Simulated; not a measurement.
# B: what a guessed cell relaxes into

The task: take a trial cell of B to zero force and stress.

Computed with an electronic-structure code (DFT PBE, scalar-relativistic, plane waves, PAW, unless a step's input says otherwise).

1 further run of the same task is left out (it didn't finish).

**Measured values to compare with.**

Α-Boron is a slightly deformed cubic close packing of B₁₂ icosahedra, in which polar atoms form short, strong two-centre bonds to neighbouring icosahedra and equatorial atoms form weaker three-centre bonds that each link three icosahedra [1]. The cell is given here in the hexagonal setting with 36 atoms; the primitive rhombohedral cell holds one icosahedron.

At 90 K, single-crystal X-ray diffraction on a crystal grown from a Pt–B mixture at high pressure gives a = 4.9085 ± 0.0002 Å, c = 12.5697 ± 0.0005 Å and a cell volume of 262.27 ± 0.02 Å³ [1]. At room temperature the same technique gives a = 4.9168 ± 0.0001 Å and c = 12.5927 ± 0.0003 Å [2]. Both axes are thus longer than at 90 K by a little under 0.2%, many times the quoted uncertainties. The 90 K cell is the closer match to a static calculation, though zero-point motion of the light boron atoms still expands it.

The polar–polar bond between icosahedra measures 1.66879 ± 0.00014 Å at 90 K [1] and 1.67170 ± 0.00011 Å at room temperature [2], both from multipolar refinements. Earlier work quoted in [1] gives 1.6676 ± 0.0004 Å from synchrotron powder diffraction with maximum-entropy analysis, taken some 10 K above the 90 K study [2], and 1.6733 ± 0.0005 Å from a single crystal [1].

For the equatorial–equatorial contact, the multipolar refinements give 2.00945 ± 0.00019 Å at 90 K [1] and 2.01316 ± 0.00013 Å at room temperature [2]. The same earlier powder and single-crystal studies give 2.0105 ± 0.0004 Å and 2.0144 ± 0.0003 Å [1].

The 90 K lengths are described as agreeing very well with the earlier ones [1]. Even so, the values span about 0.006 Å for the polar bond and 0.005 Å for the equatorial one, well beyond the stated uncertainties. The step from 90 K to room temperature equals about half of the first span and three-quarters of the second. The earlier single-crystal lengths exceed even the room-temperature ones, so warming to room temperature does not by itself account for them.

Two values of the B 1s level come from elemental boron in general: 188.11 eV for the B–B component of bulk boron with 285 eV photons [5], and 187.5 eV for a reference calibrated to C 1s at 285 eV [6]. These serve only as a coarse guide.

Raman lines between 154 and 1169 cm⁻¹ from laser-deposited films on Si(100) are assigned to β₁₂ and χ₃ borophene [4], and a density of 2.29 ± 0.02 g/cm³ belongs to sintered β-boron [3]. Neither describes α-boron.

Sources

[1] "The Effects of Chemical Bonding at Subatomic Resolution: A Case Study on α-Boron" (2021, doi:10.3390/molecules26144270)
[2] "HTD2: a single-crystal X-ray diffractometer for combined high-pressure/low-temperature experiments at laboratory scale" (2022, doi:10.1107/S160057672200766X)
[3] "Polycrystalline {\gamma}-boron: As hard as polycrystalline cubic boron nitride" (2012, arXiv:1203.1748)
[4] "Influence of plasma kinetic energy during the pulsed laser deposition of borophene films on silicon (100)" (2023, doi:10.1039/d3ra04601j)
[5] "Adsorption of Atomic Hydrogen on Hydrogen Boride Sheets Studied by Photoelectron Spectroscopy" (2024, doi:10.3390/ma17194806)
[6] "Evaluating Electrolyte–Anode Interface Stability in Sodium All-Solid-State Batteries" (2022, doi:10.1021/acsami.2c12759)

The values used for the comparison:

“HTD2: a single-crystal X-ray diffractometer for combined high-pressure/low-temperature experiments at laboratory scale”, 2022, pmc:9533757 reports, for a bulk crystal of B at 300 K: lattice constant a 4.9168 ± 0.0001 Å; lattice constant c 12.5927 ± 0.0003 Å.

How close the calculation comes is told below.

## Step 1: The system as given

It takes space group P-1 (No. 2, triclinic). Conventional cell: a = 2.724 Å, b = 3.272 Å, c = 4.074 Å, α = 70.41°, β = 78.95°, γ = 86.47°. Around B (site symmetry 1) lie 5 B at 1.64 to 1.86 Å. B (site symmetry 1) has 4 B at 1.56 to 1.64 Å as nearest neighbours. B (site symmetry 1) is surrounded by 5 B at 1.56 to 1.70 Å.

Structure file:

```cif
data_structure
_symmetry_space_group_name_H-M 'P-1'
_symmetry_Int_Tables_number 2
_cell_length_a 2.7239
_cell_length_b 3.2719
_cell_length_c 4.0738
_cell_angle_alpha 70.408
_cell_angle_beta 78.951
_cell_angle_gamma 86.466
_cell_volume 33.57
loop_
_atom_site_label
_atom_site_type_symbol
_atom_site_symmetry_multiplicity
_atom_site_Wyckoff_symbol
_atom_site_fract_x
_atom_site_fract_y
_atom_site_fract_z
_atom_site_occupancy
B1 B 2 i 0.87163 0.98032 0.75437 1
B2 B 2 i 0.28051 0.28177 0.81850 1
B3 B 2 i 0.79353 0.52227 0.67176 1
```

A structure generator made this guess: 4-, 5-connected net of one element (P-1, No. 2). The dimensions are guesses.

## Step 2: A first look at the guess

Contents of input.yaml:

```yaml
crystal:
  lattice:
    - [2.72388975, 0.0, 0.0]
    - [0.20170158, 3.26566863, 0.0]
    - [0.78069854, 1.32036616, 3.7739396]
  atoms:
    - { symbol: B, position: [0.87162602, 0.98031902, 0.754372] }
    - { symbol: B, position: [0.12837398, 0.01968098, 0.245628] }
    - { symbol: B, position: [0.280509, 0.28176799, 0.81849903] }
    - { symbol: B, position: [0.79352897, 0.52226698, 0.67176199] }
    - { symbol: B, position: [0.20647103, 0.47773302, 0.32823801] }
    - { symbol: B, position: [0.719491, 0.71823201, 0.18150097] }
basis:
  ecutwfc: 420
kpoints:
  mp_grid: { grid: [6, 6, 4] }
hamiltonian:
  xc: pbe
scf:
  occupations: { method: gaussian, width: 0.1 }
  lower_state_search: "off"
output:
  forces: true
  stress: true
  eigenvalues: true
```

Launch:

```bash
dft run input.yaml --threads 1 --pin off --max-ram 2560MiB --backend cpu --events-out ev --progress --plain --runs-dir out
```

What it wrote, cut to the lines that bear on the results:

```text
[...]
SCF converged after 6 iterations
Free energy (F): -928.774163 eV
[...]
E sigma→0 (E₀):  -928.771110 eV
Entropy (-TS):   -0.006104 eV (-1.017 meV/atom)
Fermi energy:    13.581861 eV
[...]
--- Forces (eV/Å), atoms counted from 1 ---
  atom   1  B     -0.92005145     0.22915471    -1.64742443
  atom   2  B      0.92005145    -0.22915471     1.64742443
  atom   3  B      1.39678887    -0.79415032    -1.34766634
  atom   4  B     -0.65107649     3.15242230    -0.85248346
  atom   5  B      0.65107649    -3.15242230     0.85248346
  atom   6  B     -1.39678887     0.79415032     1.34766634
[...]
--- Stress (GPa, compression-positive) ---
       81.466807       8.217568      -0.273068
        8.217571      70.126692      -8.488444
       -0.273071      -8.488446      86.315362
  P = ⅓ Tr σ = 79.3030 GPa (793.030 kbar)
--- Band table (eV; the first three rows and the last of 76) ---
  k-point 0: bands = ["-5.1116", "1.9802", "2.8800", "6.5244", "6.7253", "8.0105", "9.3659", "10.5628", "11.1167", "16.3205", "16.8417", "18.2421", "18.4849", "21.6115", "23.9992"]
[...]
```

It took 2.3 s on 1 thread of Arm Neoverse V1, shared host; peak memory 0.29 GiB.

From the probe: pressure 79.3 GPa, largest force 3.33 eV/Å, gap on this mesh none (metal). A cheap, loose relaxation comes first.

[end of part 1 of 3]
